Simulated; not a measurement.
# La3Y2F: from a guess to a relaxed structure, part 3 of 4

The task: take a trial cell of La3Y2F to zero force and stress.

DFT PBE, scalar-relativistic, plane waves, PAW.

### Step 4. Full relaxation

The end of the coarse run is made exact in the group found at a tolerance of 0.06 Å and reduced to its primitive cell.

input.yaml reads:

```yaml
crystal:
  lattice:
    - [3.534821413, 0.0, 0.0]
    - [0.0, 3.534821413, 0.0]
    - [0.0, 0.0, 14.496868781]
  atoms:
    - { symbol: La, position: [0.5, 0.5, 0.1243779753] }
    - { symbol: La, position: [0.5, 0.5, 0.5] }
    - { symbol: La, position: [0.5, 0.5, 0.8756220247] }
    - { symbol: "Y", position: [0.0, 0.0, 0.3130987006] }
    - { symbol: "Y", position: [0.0, 0.0, 0.6869012994] }
    - { symbol: F, position: [0.0, 0.0, 0.0] }
basis:
  ecutwfc: 420
kpoints:
  mp_grid: { grid: [10, 10, 4] }
hamiltonian:
  xc: pbe
scf:
  occupations: { method: gaussian, width: 0.1 }
output:
  forces: true
  stress: true
  eigenvalues: true
relax:
  adjacent_minimum: "off"
  f_tol: 0.01
  max_steps: 80
  cell: { stress_tol: 0.05 }
```

Launch:

```
$ dft run input.yaml --threads 1 --pin off --max-ram 2560MiB --backend cpu --events-out ev --progress --plain --runs-dir out
```

Log:

```text
Warning: RAYON_NUM_THREADS=1 ignored (pool sized by the plan → 1); use --threads N
Engine: dft, x86_64-unknown-linux-gnu
Pseudopotentials: kind: paw
Pseudopotential: La, paw, valence charge 11, recommended cutoff 420 eV (normal), La.paw
Pseudopotential: Y, paw, valence charge 11, recommended cutoff 420 eV (normal), Y.paw
Pseudopotential: F, paw, valence charge 7, recommended cutoff 420 eV (normal), F.paw
Functional definition: PBE
  parameter kappa = 0.804
  parameter beta = 0.06672455060314922
  exchange = pbe_x(kappa = kappa, mu = beta*pi^2/3)
  correlation = pbe_c(beta = beta)
Crystal: 6 atoms, lattice volume = 181.138 Å³
Basis set: ecut = 420 eV, 3501 PW (Γ), exchange–correlation on 48×48×200 points (8 copies of the dense FFT grid, shifted against one another)
Bands: 38, of which v1, the nominal top of the filled ones, is band 31 counted from 1 (30 counted from 0)
Symmetry: 16 space group operations
Space group: P4/mmm (ITA 123), of the structure as read, at distance tolerance 5.7e-5 Å
k-points: 63 of 400
Non-local potential: La, projectors of the file, l = 0: 3, l = 1: 2, l = 2: 2, l = 3: 3
Non-local potential: Y, projectors of the file, l = 0: 3, l = 1: 2, l = 2: 2, l = 3: 1
Non-local potential: F, projectors of the file, l = 0: 2, l = 1: 2, l = 2: 1
PAW form: soft (Blöchl's): semilocal exchange-correlation on the pseudo side does not see the compensation charge
PAW one-centre angular grid: La, 590 points (default); XC on 64 Gauss nodes
PAW one-centre angular grid: Y, 590 points (default); XC on 64 Gauss nodes
PAW one-centre angular grid: F, 110 points (default); XC on 64 Gauss nodes
Initial density: superposition of atomic densities (neutral atoms: chi_scale 0, normalization atom), corrected by the library's trained network
Initial wavefunctions: pseudopotential atomic-orbital guess
Functional: x = pbe(κ = 0.804, μ = 0.2195149727645171), c = pbe(β = 0.06672455060314922)
SCF iter   1: F=—  HF=-27256.645230 eV  |F-HF|=—  |Δ(HF+E_count)|=         —  Δρ=4.23e-3  dr2=6.76e-2  ethr=1.77e-3  ⟨swp⟩=7.4  Hψ=10429  notcnv=0
preconditioner: auto → Kerker (q_TF=auto, 2.282 Å⁻¹)  [metal: Δε(μ)=0.010 eV  Ē_g=3.277 eV  σ=0.100 eV  W_gap=0.06  n_scr=38 (ndim 8)  ℏωp=12.3 eV  f_vac=0.000  D(μ)=9.07/eV (n_scr^D=84)]
SCF iter   2: F=—  HF=-27256.642605 eV  |F-HF|=—  |Δ(HF+E_count)|=   2.63e-3  Δρ=2.36e-3  dr2=2.86e-2  ethr=1.09e-4  ⟨swp⟩=3.0  Hψ=4914  notcnv=0  defer=38
SCF iter   3: F=—  HF=-27256.640950 eV  |F-HF|=—  |Δ(HF+E_count)|=   1.65e-3  Δρ=1.21e-3  dr2=1.06e-2  ethr=4.62e-5  ⟨swp⟩=1.4  Hψ=2614  notcnv=0  defer=38
SCF iter   4: F=—  HF=-27256.640300 eV  |F-HF|=—  |Δ(HF+E_count)|=   6.50e-4  Δρ=9.40e-4  dr2=1.25e-3  ethr=1.71e-5  ⟨swp⟩=2.0  Hψ=3440  notcnv=0  defer=38
SCF iter   5: F=—  HF=-27256.640097 eV  |F-HF|=—  |Δ(HF+E_count)|=   2.02e-4  Δρ=2.06e-4  dr2=3.10e-4  ethr=2.01e-6  ⟨swp⟩=2.0  Hψ=3956  notcnv=0  defer=38
SCF iter   6: F=—  HF=-27256.640090 eV  |F-HF|=—  |Δ(HF+E_count)|=   7.90e-6  Δρ=6.21e-5  dr2=3.68e-5  ethr=5.00e-7  ⟨swp⟩=2.0  Hψ=3013  notcnv=0  defer=38
SCF iter   7: F=—  HF=-27256.640269 eV  |F-HF|=—  |Δ(HF+E_count)|=   1.80e-4  Δρ=1.87e-5  dr2=5.23e-6  ethr=5.93e-8  ⟨swp⟩=2.0  Hψ=3689  notcnv=0  defer=39
SCF iter   8: F=—  HF=-27256.640269 eV  |F-HF|=—  |Δ(HF+E_count)|=   9.97e-8  Δρ=4.98e-6  dr2=1.37e-7  ethr=8.44e-9  ⟨swp⟩=1.9  Hψ=2778  notcnv=0  defer=39
SCF iter   9: F=-27256.640269 eV  HF=-27256.640269 eV  |F-HF|=1.37e-8  |Δ(HF+E_count)|=   3.12e-9  Δρ=2.26e-6  dr2=2.04e-8  ethr=1.61e-10  ⟨swp⟩=13.3  Hψ=12094  notcnv=0
SCF 1 converged in 9 iterations: F = -27256.640269 eV  dr2 = 2.04e-8
relax step   1: F+E_penalty+E_count = -27256.64026916 eV  Δ(F+E_penalty+E_count) = +0.000e0 eV  max|allowed force component| = 3.516e-2 eV/Å  Δτ_max = 0.0000 Å  P = -0.090 GPa  Ω = 181.138 Å³  (9 SCF iters, dr2 threshold 1.00e-7 eV, accepted)
Crystal: 6 atoms, lattice volume = 180.563 Å³
Initial density: handed on by an earlier stage of this run
Initial wavefunctions: those handed on with the density
iter 1 solved again at ethr=2.32e-5 eV; its pass at ethr=3.10e-3 eV (dr2=1.44e-2 eV) is discarded
SCF iter   1: F=—  HF=-27256.643985 eV  |F-HF|=—  |Δ(HF+E_count)|=         —  Δρ=1.06e-3  dr2=1.46e-2  ethr=2.32e-5  ⟨swp⟩=2.1  Hψ=13087  notcnv=0
preconditioner: auto → Kerker (q_TF=auto, 2.283 Å⁻¹)  [metal: Δε(μ)=0.001 eV  Ē_g=3.194 eV  σ=0.100 eV  W_gap=0.01  n_scr=38 (ndim 8)  ℏωp=12.4 eV  f_vac=0.000  D(μ)=9.22/eV (n_scr^D=86)]
SCF iter   2: F=—  HF=-27256.642851 eV  |F-HF|=—  |Δ(HF+E_count)|=   1.13e-3  Δρ=5.06e-4  dr2=2.04e-3  ethr=2.32e-5  ⟨swp⟩=1.3  Hψ=2417  notcnv=0
SCF iter   3: F=—  HF=-27256.642545 eV  |F-HF|=—  |Δ(HF+E_count)|=   3.06e-4  Δρ=2.77e-4  dr2=6.49e-4  ethr=3.30e-6  ⟨swp⟩=2.0  Hψ=3870  notcnv=0
SCF iter   4: F=—  HF=-27256.642444 eV  |F-HF|=—  |Δ(HF+E_count)|=   1.01e-4  Δρ=2.31e-4  dr2=1.13e-4  ethr=1.05e-6  ⟨swp⟩=2.0  Hψ=3451  notcnv=0
SCF iter   5: F=—  HF=-27256.642587 eV  |F-HF|=—  |Δ(HF+E_count)|=   1.43e-4  Δρ=5.60e-5  dr2=4.47e-5  ethr=1.83e-7  ⟨swp⟩=2.0  Hψ=3811  notcnv=0
SCF iter   6: F=—  HF=-27256.642585 eV  |F-HF|=—  |Δ(HF+E_count)|=   2.35e-6  Δρ=2.02e-5  dr2=2.56e-6  ethr=7.21e-8  ⟨swp⟩=1.2  Hψ=2444  notcnv=0
SCF iter   7: F=—  HF=-27256.642585 eV  |F-HF|=—  |Δ(HF+E_count)|=   1.97e-7  Δρ=7.08e-6  dr2=2.95e-7  ethr=4.13e-9  ⟨swp⟩=2.1  Hψ=4080  notcnv=0
SCF iter   8: F=-27256.642585 eV  HF=-27256.642585 eV  |F-HF|=7.03e-9  |Δ(HF+E_count)|=   2.10e-8  Δρ=1.81e-6  dr2=1.48e-8  ethr=1.97e-10  ⟨swp⟩=8.3  Hψ=11590  notcnv=0
SCF 2 converged in 8 iterations: F = -27256.642585 eV  dr2 = 1.48e-8
relax step   2: F+E_penalty+E_count = -27256.64258483 eV  Δ(F+E_penalty+E_count) = -2.316e-3 eV  max|allowed force component| = 1.376e-2 eV/Å  Δτ_max = 0.0128 Å  P = +0.038 GPa  Ω = 180.563 Å³  energy of the carried Pulay correction = +2.583e-4 eV  (8 SCF iters, dr2 threshold 1.22e-7 eV, accepted)
Crystal: 6 atoms, lattice volume = 180.654 Å³
Basis set: ecut = 420 eV, 3509 PW (Γ), exchange–correlation on 48×48×200 points (8 copies of the dense FFT grid, shifted against one another)
iter 1 solved again at ethr=2.07e-4 eV; its pass at ethr=3.10e-3 eV (dr2=1.29e-1 eV) is discarded
SCF iter   1: F=—  HF=-27256.645920 eV  |F-HF|=—  |Δ(HF+E_count)|=         —  Δρ=1.51e-3  dr2=1.30e-1  ethr=2.07e-4  ⟨swp⟩=1.0  Hψ=11199  notcnv=0
preconditioner: auto → Kerker (q_TF=auto, 2.283 Å⁻¹)  [metal: Δε(μ)=0.011 eV  Ē_g=3.212 eV  σ=0.100 eV  W_gap=0.06  n_scr=38 (ndim 8)  ℏωp=12.4 eV  f_vac=0.000  D(μ)=9.23/eV (n_scr^D=86)]
SCF iter   2: F=—  HF=-27256.642989 eV  |F-HF|=—  |Δ(HF+E_count)|=   2.93e-3  Δρ=4.19e-4  dr2=3.89e-3  ethr=2.07e-4  ⟨swp⟩=2.2  Hψ=2579  notcnv=0
SCF iter   3: F=—  HF=-27256.642810 eV  |F-HF|=—  |Δ(HF+E_count)|=   1.79e-4  Δρ=2.15e-4  dr2=1.18e-3  ethr=6.27e-6  ⟨swp⟩=1.6  Hψ=2457  notcnv=0
SCF iter   4: F=—  HF=-27256.642731 eV  |F-HF|=—  |Δ(HF+E_count)|=   7.84e-5  Δρ=8.73e-5  dr2=1.38e-4  ethr=1.90e-6  ⟨swp⟩=1.7  Hψ=2465  notcnv=0
SCF iter   5: F=—  HF=-27256.642723 eV  |F-HF|=—  |Δ(HF+E_count)|=   8.45e-6  Δρ=7.93e-5  dr2=8.71e-6  ethr=2.22e-7  ⟨swp⟩=2.1  Hψ=3222  notcnv=0
SCF iter   6: F=—  HF=-27256.642880 eV  |F-HF|=—  |Δ(HF+E_count)|=   1.58e-4  Δρ=5.11e-5  dr2=3.61e-6  ethr=1.41e-8  ⟨swp⟩=2.2  Hψ=4205  notcnv=0
SCF iter   7: F=—  HF=-27256.642880 eV  |F-HF|=—  |Δ(HF+E_count)|=   6.26e-7  Δρ=1.14e-5  dr2=2.15e-7  ethr=5.82e-9  ⟨swp⟩=2.0  Hψ=3896  notcnv=0
SCF iter   8: F=-27256.642880 eV  HF=-27256.642880 eV  |F-HF|=2.03e-9  |Δ(HF+E_count)|=   6.46e-8  Δρ=2.09e-6  dr2=1.36e-8  ethr=8.47e-11  ⟨swp⟩=9.3  Hψ=12102  notcnv=0
SCF 3 converged in 8 iterations: F = -27256.642880 eV  dr2 = 1.36e-8
relax step   3: F+E_penalty+E_count = -27256.64287975 eV  Δ(F+E_penalty+E_count) = -2.949e-4 eV  max|allowed force component| = 7.591e-3 eV/Å  Δτ_max = 0.0077 Å  P = +0.001 GPa  Ω = 180.654 Å³  energy of the carried Pulay correction = +2.170e-4 eV  (8 SCF iters, dr2 threshold 5.25e-8 eV, accepted)
Initial wavefunctions: pseudopotential atomic-orbital guess (no wavefunctions were taken with the density)
iter 1 solved again at ethr=3.14e-6 eV; its pass at ethr=3.10e-3 eV (dr2=1.94e-3 eV) is discarded
SCF iter   1: F=—  HF=-27256.642593 eV  |F-HF|=—  |Δ(HF+E_count)|=         —  Δρ=2.61e-5  dr2=1.94e-7  ethr=3.14e-6  ⟨swp⟩=4.1  Hψ=16502  notcnv=0
eigensolver tolerance schedule: the retry pair's looser diagonalisation over-reported the residual by 10014.58 of it (diagonalisation noise at an unbounded share of the residual, at the tolerance the schedule requests for it); recorded, not acted on — ethr = c·dr2/N_el stays at c = 1.0e-1
preconditioner: auto → Kerker (q_TF=auto, 2.283 Å⁻¹)  [metal: Δε(μ)=0.004 eV  Ē_g=3.210 eV  σ=0.100 eV  W_gap=0.02  n_scr=38 (ndim 8)  ℏωp=12.4 eV  f_vac=0.000  D(μ)=9.37/eV (n_scr^D=94)]
SCF iter   2: F=—  HF=-27256.642751 eV  |F-HF|=—  |Δ(HF+E_count)|=   1.57e-4  Δρ=1.37e-5  dr2=7.54e-8  ethr=3.13e-10  ⟨swp⟩=3.6  Hψ=6492  notcnv=0
SCF iter   3: F=—  HF=-27256.642751 eV  |F-HF|=—  |Δ(HF+E_count)|=   1.71e-7  Δρ=6.27e-6  dr2=1.27e-8  ethr=1.22e-10  ⟨swp⟩=2.0  Hψ=3760  notcnv=0
SCF iter   4: F=—  HF=-27256.642751 eV  |F-HF|=—  |Δ(HF+E_count)|=   4.70e-8  Δρ=1.45e-6  dr2=1.02e-9  ethr=2.05e-11  ⟨swp⟩=2.0  Hψ=3938  notcnv=0
SCF iter   5: F=—  HF=-27256.642751 eV  |F-HF|=—  |Δ(HF+E_count)|=   2.98e-9  Δρ=2.79e-7  dr2=3.62e-10  ethr=1.65e-12  ⟨swp⟩=2.0  Hψ=4046  notcnv=0
SCF iter   6: F=-27256.642751 eV  HF=-27256.642751 eV  |F-HF|=7.28e-12  |Δ(HF+E_count)|=  7.64e-11  Δρ=1.05e-7  dr2=2.06e-11  ethr=1.00e-12  ⟨swp⟩=7.1  Hψ=10637  notcnv=0
the search or the solves at the SCF's close seem to have found levels that the self-consistency loop had missed (the run counts 1). By its estimate they hold under 1e-12 electrons; where the run keeps them, the occupations were computed again with them
SCF 4 converged in 6 iterations: F = -27256.642751 eV  dr2 = 2.06e-11
relax step   4: F+E_penalty+E_count = -27256.64275081 eV  Δ(F+E_penalty+E_count) = +1.289e-4 eV  max|allowed force component| = 7.552e-3 eV/Å  Δτ_max = 0.0000 Å  P = -0.001 GPa  Ω = 180.654 Å³  stress off target by 9.99e-4 GPa  SCF on the basis re-selected at this cell (its energy is not comparable with the rows above)  (6 SCF iters)
basis re-selected at this cell: Δ(F+E_penalty+E_count) = +1.289e-4 eV, ΔP = -0.002 GPa vs the last step (what re-selecting the basis moved, of the pressure what is left beyond the Pulay correction that the steps carried, after the strain that the cell walked since its last selection, with what the two solves' SCF thresholds leave and, on support functions, any second-order correction that the steps lacked; it is no measure of the basis error at this ecutwfc). This SCF's stress stands 9.99e-4 GPa from its target on what of the cell is left free (relax.cell.stress_tol is 5.00e-2 GPa) and its largest allowed force component is 7.55e-3 eV/Å (relax.f_tol is 1.00e-2 eV/Å): within both
SCF converged after 6 iterations
Free energy (F): -27256.642751 eV
Harris-Foulkes:  -27256.642751 eV  (|F-HF|=7.28e-12)
Internal energy: -27256.595878 eV  (E = F + TS)
E sigma→0 (E₀):  -27256.619314 eV
Entropy (-TS):   -0.046873 eV (-7.812 meV/atom)
Fermi energy:    10.622117 eV
--- Per-component energies (eV) ---
  E_band       = -375.047412
  E_kinetic    = 1394.777833
  E_local      = -2882.570985  (includes V_loc(G=0)·N_el)
  E_nonlocal   = 458.237641
  E_hartree    = 978.842254
  E_xc         = -844.010485
  E_vxc        = -942.509960  (∫ρ·V_xc dr)
  E_paw        = -22098.570738  (= ΣΔE_a)
  E_vpaw       = -360.668405  (= ΣTr[D̂ρ^β])
  E_aug_tail   = 0.002049  (compensation charges beyond the density's cutoff)
  E_ewald      = -4263.303446
  E_smearing   = -0.046873  (= −TS)
  E_closure    = 0.000000  (closes the sum)
  Σ components = -27256.642751   (vs F -27256.642751, Δ=0.00e0)
--- Forces (eV/Å), atoms counted from 1 ---
  atom   1  La     0.00000000     0.00000000     0.00755182
  atom   2  La    -0.00000000     0.00000000     0.00000000
  atom   3  La     0.00000000     0.00000000    -0.00755182
  atom   4  Y     -0.00000000     0.00000000    -0.00271626
  atom   5  Y     -0.00000000     0.00000000     0.00271626
  atom   6  F      0.00000000    -0.00000000     0.00000000
  max |Σ_I F_I| component: 8.67e-19 eV/Å
--- Stress (GPa, compression-positive) ---
       -0.000999       0.000000       0.000000
        0.000000      -0.000999       0.000000
        0.000000       0.000000      -0.000600
  P = ⅓ Tr σ = -0.0009 GPa (-0.009 kbar)
--- Band table (eV; the first three rows and the last of 63) ---
  k-point 0: bands = ["-31.9122", "-31.9121", "-22.5318", "-22.4737", "-21.9826", "-13.7396", "-11.9178", "-11.9081", "-11.7582", "-11.7582", "-11.7577", "-11.7577", "-6.4350", "-6.0009", "-5.7361", "-5.6031", "-5.6031", "-5.5431", "-5.5431", "-5.0803", "-5.0803", "4.3864", "4.8196", "4.8196", "6.9006", "7.8126", "8.7831", "9.0374", "9.5595", "9.7485", "9.8794", "10.0008", "10.6846", "10.9764", "11.3761", "11.9064", "12.0471", "12.1051"]
  k-point 1: bands = ["-31.9122", "-31.9121", "-22.5318", "-22.4738", "-21.9826", "-13.7396", "-11.9179", "-11.9080", "-11.7582", "-11.7582", "-11.7577", "-11.7577", "-6.4355", "-5.9995", "-5.7371", "-5.6031", "-5.6031", "-5.5431", "-5.5431", "-5.0803", "-5.0803", "4.3858", "4.8196", "4.8196", "6.9487", "7.6919", "8.8393", "9.0850", "9.5838", "9.7126", "9.7783", "10.1045", "10.7901", "10.8993", "11.4484", "11.8307", "12.0436", "12.1119"]
  k-point 2: bands = ["-31.9122", "-31.9121", "-22.5318", "-22.4738", "-21.9826", "-13.7396", "-11.9180", "-11.9078", "-11.7582", "-11.7582", "-11.7577", "-11.7577", "-6.4359", "-5.9981", "-5.7381", "-5.6031", "-5.6031", "-5.5431", "-5.5431", "-5.0803", "-5.0803", "4.3853", "4.8196", "4.8196", "7.0104", "7.5692", "8.8787", "9.1354", "9.6373", "9.6839", "9.6843", "10.1768", "10.8296", "10.9095", "11.5126", "11.7768", "11.9974", "12.1737"]
  k-point 62: bands = ["-31.8571", "-31.8571", "-22.2683", "-22.2182", "-21.7206", "-13.6594", "-12.0750", "-12.0750", "-12.0734", "-12.0734", "-11.8257", "-11.8240", "-6.6618", "-6.6618", "-6.5714", "-6.5714", "-6.1906", "-6.1378", "-6.1378", "-5.7127", "-5.4197", "4.1952", "4.1952", "4.3824", "8.6871", "9.1926", "9.3401", "9.6398", "9.7363", "9.7363", "10.0147", "10.5083", "10.5083", "11.0088", "11.0088", "11.8655", "11.9162", "12.0290"]
--- Relaxed structure (3 steps of the walk, 3 accepted, 1 SCFs on fresh bases) ---
  F+E_penalty+E_count = -27256.64275081 eV   max|allowed force component| = 7.552e-3 eV/Å   (the final SCF, on the basis selected at the relaxed cell)
  cell:  # Å, volume = 180.6544 Å³
    - [3.5173439900396923, -6.016005801539787e-35, 0.0]
    - [-6.016005801539787e-35, 3.5173439900396923, 0.0]
    - [0.0, 0.0, 14.602220927658102]
  atoms:
    - { symbol: La, position: [0.5, 0.5, 0.12379336257959099] }
    - { symbol: La, position: [0.5, 0.5, 0.5] }
    - { symbol: La, position: [0.5, 0.5, 0.8762066374204089] }
    - { symbol: Y, position: [-1.8622633495416166e-36, 2.3145273058588665e-36, 0.3118533078994619] }
    - { symbol: Y, position: [-1.968678398086852e-36, -3.4584890777201462e-37, 0.688146692100538] }
    - { symbol: F, position: [1.3248673543881787e-35, -1.5164144417696024e-36, -9.971828527150543e-21] }
```

Run time: 70 s. Hardware: 1 thread of Intel Xeon 6975P-C (Granite Rapids), shared host; peak memory 0.7 GiB.

Step by step:

| step | energy from step 1 (eV/cell) | largest force component (eV/Å) | pressure (GPa) | volume (Å³) |
| --- | --- | --- | --- | --- |
| 1 | 0.0000 | 0.0352 | -0.09 | 181.14 |
| 2 | -0.0023 | 0.0138 | 0.04 | 180.56 |
| 3 | -0.0026 | 0.0076 | 0.00 | 180.65 |
| 4 | -0.0025 | 0.0076 | 0.00 | 180.65 |

Step 1 is the start. Step 4 repeats the geometry before it on a plane-wave basis chosen anew for that cell, so its energy need not be comparable with the rows above.

|  | before | after | change |
| --- | --- | --- | --- |
| a (Å) | 3.535 | 3.517 | -0.5 % |
| b (Å) | 3.535 | 3.517 | -0.5 % |
| c (Å) | 14.497 | 14.602 | +0.7 % |
| volume (Å³/atom) | 30.19 | 30.11 | -0.3 % |
| shortest distance (Å) | 3.082 | 3.075 | -0.2 % |
| space group (0.01 Å) | P4/mmm | P4/mmm | same |

The run keeps the 16 symmetry operations of the start, so it could not have lowered the symmetry.

(Part 3 of 4 ends here.)
